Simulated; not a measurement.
# BeMgH₂ (triplet): one geometry, many settings at a displaced geometry (v1)

Aim: run BeMgH₂ (triplet) at one geometry under a spread of methods and options, and see what each costs and gives.

Computed with an electronic-structure code, Gaussian basis. Level: the settings change from run to run.

23 further runs of the same task are left out: 3 for a known fault of the program, 9 that didn't finish, 11 set aside as unsound or not needed. Runs told in other sessions of the task aren't counted.

### Step 1. The geometry

The geometry is a PBE0/def2-TZVP stationary point (not a proven minimum) with its atoms shifted at random (size 0.040 Å).

4 atoms, charge 0, spin multiplicity 3.

Atoms are counted from 1 here; the program's logs count them from 0.

Bond lengths: Be1–H3 1.488 Å, Mg2–H3 2.006 Å, Mg2–H4 1.722 Å. Angles: H3–Mg2–H4 130.3°, Be1–H3–Mg2 94.1°.

### Step 2. MP2 on ROHF/6-31G

Contents of in.yaml:

```yaml
crystal:
  periodic: [false, false, false]
  atoms:
    - {symbol: Be, position_ang: [0.000816, -0.053581, 1.924080]}
    - {symbol: Mg, position_ang: [-0.000017, -0.042476, -0.658150]}
    - {symbol: H, position_ang: [0.047947, 1.102673, 0.987874]}
    - {symbol: H, position_ang: [-0.054830, 0.400652, -2.321121]}
basis:
  gaussian: {orbitals: 6-31G, fitting: {mean_field: def2-universal-jkfit}}
magnetization: {spin_polarized: false, initial_magnetization: 2}
correlation: {method: mp2, electrons: outside_noble_gas}
output: {forces: true}
```

Run with:

```console
$ dft run in.yaml --threads 1 --pin off --events-out ev --progress --plain --max-ram 2393MiB
```

Standard output:

```text
Functional definition: HF
  name "HF"
  cite "Fock, Z. Phys. 61, 126 (1930) doi:10.1007/BF01340294"
  parent pbe
  exchange = exact_x
  correlation = 0
199 factors; integrals over basis functions are off by at most 1.3e-1 eV
mean field evaluation 1: about -5856.1434 eV, gradient 7.9e0 eV
mean field evaluation 2: about -5857.5940 eV, gradient 3.5e0 eV
mean field evaluation 4: about -5857.9758 eV, gradient 3.7e-1 eV
mean field evaluation 8: about -5857.4381 eV, gradient 1.8e0 eV
mean field evaluation 16: about -5857.6541 eV, gradient 2.1e0 eV
mean field -5857.97855627 eV, -215.2767412625 hartree, gradient 2.8e-6 eV, S^2 2.000000; 3 other end points of the search recorded, 0 dependent functions left out
mean field evaluation 32: about -5856.9870 eV, gradient 2.1e-1 eV
6 core orbitals not correlated: weight in the atoms' cores, before any rotation towards them, 1.000 or more for the frozen orbitals, at most 0.000 for the correlated occupied ones
reference -5857.97855627 eV, -215.2767412625 hartree; 4, 2 occupied and 16, 18 virtual orbitals, 199 factors
second order -0.94412880 eV of doubles, -0.00744333 eV of singles
the calculation of the forces begins
Total energy: -5858.93012840 eV, -215.3117108933 hartree
Atom 0 at     0.000816    -0.053581     1.924080 Å, force     0.029888     0.474248    -0.151439 eV/Å
Atom 1 at    -0.000017    -0.042476    -0.658150 Å, force    -0.014049    -0.040625    -0.119471 eV/Å
Atom 2 at     0.047947     1.102673     0.987874 Å, force    -0.023091    -0.464353     0.409457 eV/Å
Atom 3 at    -0.054830     0.400652    -2.321121 Å, force     0.007253     0.030730    -0.138547 eV/Å
Dipole moment:     0.023774    -0.151035     0.009162 e Å
```

Wall time 0.18 s (1 thread of Arm Neoverse V2, shared host).

### Step 3. HF (ROHF)/6-31G*

in.yaml, as its differences from that of step 2:

```diff
@@ -8,5 +8,6 @@
 basis:
-  gaussian: {orbitals: 6-31G, fitting: {mean_field: def2-universal-jkfit}}
+  gaussian: {orbitals: "6-31G*"}
 magnetization: {spin_polarized: false, initial_magnetization: 2}
-correlation: {method: mp2, electrons: outside_noble_gas}
-output: {forces: true}
+hamiltonian: {xc: hf}
+scf: {lower_state_search: full}
+output: {orbitals: {seedname: orbitals}}
```

Same command.

Standard output:

```text
Functional definition: HF
  name "HF"
  cite "Fock, Z. Phys. 61, 126 (1930) doi:10.1007/BF01340294"
  parent pbe
  exchange = exact_x
  correlation = 0
340 factors; integrals over basis functions are off by at most 7.3e-4 eV
mean field evaluation 1: about -5856.2492 eV, gradient 8.2e0 eV
mean field evaluation 2: about -5856.3518 eV, gradient 8.4e0 eV
mean field evaluation 4: about -5858.2877 eV, gradient 1.5e0 eV
mean field evaluation 8: about -5858.3544 eV, gradient 2.0e-1 eV
mean field evaluation 16: about -5858.3558 eV, gradient 1.9e-5 eV
mean field evaluation 32: about -5857.3599 eV, gradient 8.8e-1 eV
mean field evaluation 64: about -5858.3486 eV, gradient 6.7e-1 eV
mean field -5858.35578087 eV, -215.2906040108 hartree, gradient 1.9e-5 eV, S^2 2.000000; 2 other end points of the search recorded, 0 dependent functions left out
reference -5858.35578087 eV, -215.2906040108 hartree; 10, 8 occupied and 28, 30 virtual orbitals, 340 factors
Total energy: -5858.35578087 eV, -215.2906040108 hartree
```

Wall time 0.27 s (1 thread of Arm Neoverse V2, shared host).

### Step 4. NEVPT4(SD)(6,6)/6-31G

in.yaml, as its differences from that of step 3:

```diff
@@ -8,6 +8,5 @@
 basis:
-  gaussian: {orbitals: "6-31G*"}
+  gaussian: {orbitals: 6-31G, point_charges: [{charge: 0.50, position_ang: [2.714, 0.164, -0.961]}]}
 magnetization: {spin_polarized: false, initial_magnetization: 2}
-hamiltonian: {xc: hf}
-scf: {lower_state_search: full}
-output: {orbitals: {seedname: orbitals}}
+correlation: {method: fic_nevpt4_sd, electrons: valence, active_space: {window: {electrons: 6, orbitals: 6}}}
+scf: {lower_state_search: light}
```

Same command.

Standard output:

```text
Functional definition: HF
  name "HF"
  cite "Fock, Z. Phys. 61, 126 (1930) doi:10.1007/BF01340294"
  parent pbe
  exchange = exact_x
  correlation = 0
321 factors; integrals over basis functions are off by at most 2.3e-4 eV
mean field evaluation 1: about -5855.9485 eV, gradient 8.0e0 eV
mean field evaluation 2: about -5855.9812 eV, gradient 8.0e0 eV
mean field evaluation 4: about -5857.6102 eV, gradient 1.4e0 eV
mean field evaluation 8: about -5857.6836 eV, gradient 2.1e-2 eV
mean field evaluation 16: about -5857.6803 eV, gradient 2.0e-1 eV
mean field -5857.68356451 eV, -215.2659005151 hartree, gradient 2.0e-6 eV, S^2 2.000000; 4 other end points of the search recorded, 0 dependent functions left out
reference -5857.68356451 eV, -215.2659005151 hartree; 10, 8 occupied and 16, 18 virtual orbitals, 321 factors
state -5858.51480881 eV, -215.2964481798 hartree
state -5858.51480881 eV, -215.2964481798 hartree; corrected -5859.19593776 eV, -215.3214792070 hartree
Total energy: -5859.19593776 eV, -215.3214792070 hartree
```

Wall time 0.78 s (1 thread of Arm Neoverse V2, shared host).

From the report: 400 determinants; active occupations 1.98, 1.96, 1.00, 1.00, 0.03, 0.02.

### Step 5. CCSDT(Q)/B on ROHF/6-31G

Contents of in.yaml:

```yaml
crystal:
  periodic: [false, false, false]
  atoms:
    - {symbol: Be, position_ang: [0.000816, -0.053581, 1.924080]}
    - {symbol: Mg, position_ang: [-0.000017, -0.042476, -0.658150]}
    - {symbol: H, position_ang: [0.047947, 1.102673, 0.987874]}
    - {symbol: H, position_ang: [-0.054830, 0.400652, -2.321121]}
basis:
  gaussian: {orbitals: 6-31G}
magnetization: {spin_polarized: false, initial_magnetization: 2}
correlation: {method: ccsdt_q_b, electrons: outside_noble_gas}
accuracy: high
scf: {omitted_lower_state_checks: [cluster_reference]}
```

The command is unchanged.

Standard output, cut to the lines that bear on the results:

```text
Functional definition: HF
  name "HF"
  cite "Fock, Z. Phys. 61, 126 (1930) doi:10.1007/BF01340294"
  parent pbe
[...]
602 factors; integrals over basis functions are off by at most 3.1e-9 eV
[...]
mean field -5857.97791641 eV, -215.2767177482 hartree, gradient 3.1e-8 eV, S^2 2.000000; 4 other end points of the search recorded, 0 dependent functions left out
6 core orbitals not correlated: weight in the atoms' cores, before any rotation towards them, 1.000 or more for the frozen orbitals, at most 0.000 for the correlated occupied ones
reference -5857.97791641 eV, -215.2767177482 hartree; 4, 2 occupied and 16, 18 virtual orbitals, 602 factors
second order -0.94645317 eV of doubles, -0.00744324 eV of singles
cycle   1  -1.22895112 eV  change   -2.7e-1 eV  update   5.6e-2
[...]
cycle  34  -1.45433150 eV  change  -1.5e-10 eV  update  4.9e-10
perturbative correction -0.00058490 eV, -0.0000214947 hartree
Total energy: -5859.43283282 eV, -215.3301849398 hartree
Checks for a lower state left out: cluster_reference
```

Run time: 1.8 s. Hardware: 1 thread of Arm Neoverse V2, shared host.

From the report: correlation -1.4549 eV; T1 0.024; largest double amplitude 0.03.

### Step 6. CCSDT/6-31G

Contents of in.yaml:

```yaml
crystal:
  periodic: [false, false, false]
  atoms:
    - {symbol: Be, position_ang: [0.000816, -0.053581, 1.924080]}
    - {symbol: Mg, position_ang: [-0.000017, -0.042476, -0.658150]}
    - {symbol: H, position_ang: [0.047947, 1.102673, 0.987874]}
    - {symbol: H, position_ang: [-0.054830, 0.400652, -2.321121]}
basis:
  gaussian: {orbitals: 6-31G}
magnetization: {spin_polarized: true, initial_magnetization: 2}
hamiltonian: {xc: {name: PBE0}}
correlation: {method: ccsdt, electrons: valence, diis_vectors: 1}
```

The command is unchanged.

Standard output, cut to the lines that bear on the results:

```text
Functional definition: PBE0
  name "PBE0"
  cite "Adamo & Barone, J. Chem. Phys. 110, 6158 (1999) doi:10.1063/1.478522"
  cite "Perdew, Burke & Ernzerhof, Phys. Rev. Lett. 77, 3865 (1996) doi:10.1103/PhysRevLett.77.3865"
  parent pbe
[...]
559 factors; integrals over basis functions are off by at most 2.1e-7 eV
[...]
mean field -5870.40098186 eV, -215.7332569827 hartree, gradient 3.2e-6 eV, S^2 2.001074; 2 other end points of the search recorded, 0 dependent functions left out
1 core orbitals not correlated: weight in the atoms' cores, before any rotation towards them, 1.000 or more for the frozen orbitals, at most 0.000 for the correlated occupied ones
reference -5857.81506724 eV, -215.2707331512 hartree; 9, 7 occupied and 16, 18 virtual orbitals, 559 factors
second order -1.15014229 eV of doubles, -0.12637302 eV of singles
cycle   1  -1.53111685 eV  change   -2.6e-1 eV  update   5.2e-2
[...]
cycle  28  -1.72150197 eV  change   -2.7e-7 eV  update   1.7e-6
Total energy: -5859.53656921 eV, -215.3339971818 hartree
```

Wall time 12 s (1 thread of Arm Neoverse V2, shared host).

From the report: ⟨S²⟩ of the determinant 2.001 (pure triplet: 2.00); correlation -1.7215 eV; T1 0.012; largest double amplitude 0.03. The orbitals are Kohn-Sham ones, so correlation energy and T1 don't compare with those on Hartree-Fock orbitals.

### Step 7. CCSDT on UHF/def2-mTZVP

in.yaml, as its differences from that of step 6:

```diff
@@ -8,5 +8,5 @@
 basis:
-  gaussian: {orbitals: 6-31G}
+  gaussian: {orbitals: def2-mTZVP}
 magnetization: {spin_polarized: true, initial_magnetization: 2}
-hamiltonian: {xc: {name: PBE0}}
-correlation: {method: ccsdt, electrons: valence, diis_vectors: 1}
+correlation: {method: ccsdt, electrons: all}
+scf: {lower_state_search: light}
```

Launched as before.

Standard output, cut to the lines that bear on the results:

```text
Functional definition: HF
  name "HF"
  cite "Fock, Z. Phys. 61, 126 (1930) doi:10.1007/BF01340294"
  parent pbe
[...]
624 factors; integrals over basis functions are off by at most 2.3e-7 eV
[...]
mean field -5858.34430543 eV, -215.2901822962 hartree, gradient 9.8e-6 eV, S^2 2.003033; 6 other end points of the search recorded, 0 dependent functions left out
determinant -5858.34430543 eV, -215.2901822962 hartree, with singles and doubles -5862.19375755 eV, -215.4316470523 hartree
determinant -5857.36451317 eV, -215.2541755947 hartree, with singles and doubles -5861.22319201 eV, -215.3959794267 hartree
determinant -5855.67235822 eV, -215.1919900475 hartree, with singles and doubles -5859.60715884 eV, -215.3365913031 hartree
determinant -5854.88535990 eV, -215.1630683925 hartree, with singles and doubles -5858.90356088 eV, -215.3107345550 hartree
reference -5858.34430543 eV, -215.2901822962 hartree; 10, 8 occupied and 21, 23 virtual orbitals, 624 factors
second order -3.29990284 eV of doubles, -0.00000000 eV of singles
cycle   1  -3.63006912 eV  change   -3.3e-1 eV  update   5.9e-2
[...]
cycle  17  -3.91612798 eV  change    9.2e-7 eV  update   1.8e-6
Total energy: -5862.26043341 eV, -215.4340973449 hartree
```

Wall time 27 s (1 thread of Arm Neoverse V2, shared host); peak memory 0.32 GiB.

From the report: ⟨S²⟩ of the determinant 2.003 (pure triplet: 2.00); correlation -3.9161 eV; T1 0.012; largest double amplitude 0.04.

### Step 8. The runs in one table

Where basis and cores are those of an earlier FCI/6-31G run (-5859.4331 eV), and the records show the same count of frozen orbitals and kind of state, the miss against it is given; a blank cell means that this couldn't be shown.

```tsv
level	correlated	functions	energy (eV)	from FCI (meV)	time
MP2 on ROHF/6-31G	outside noble gas	26	-5858.9301	503.0	0.18 s
HF (ROHF)/6-31G*		38	-5858.3558		0.27 s
NEVPT4(SD)(6,6)/6-31G (beside a point charge)	valence	26	-5859.1959		0.78 s
CCSDT(Q)/B on ROHF/6-31G	outside noble gas	26	-5859.4328	0.3	1.8 s
CCSDT/6-31G (on PBE0 orbitals)	valence	26	-5859.5366		12 s
CCSDT on UHF/def2-mTZVP	all	31	-5862.2604		27 s
```

### Step 9. What came out

| quantity | value |
| --- | --- |
| runs | 6 |
| quickest | MP2 on ROHF/6-31G, 0.18 s |
| slowest | CCSDT on UHF/def2-mTZVP, 27 s |

Total energies in different bases, with other cores or another treatment of relativity can't be set against each other. CCSDT on UHF/def2-mTZVP took 147 times as long as MP2 on ROHF/6-31G; the jobs differ in more than the method. Among the correlated runs with a miss given, it spans +0 to +503 meV.
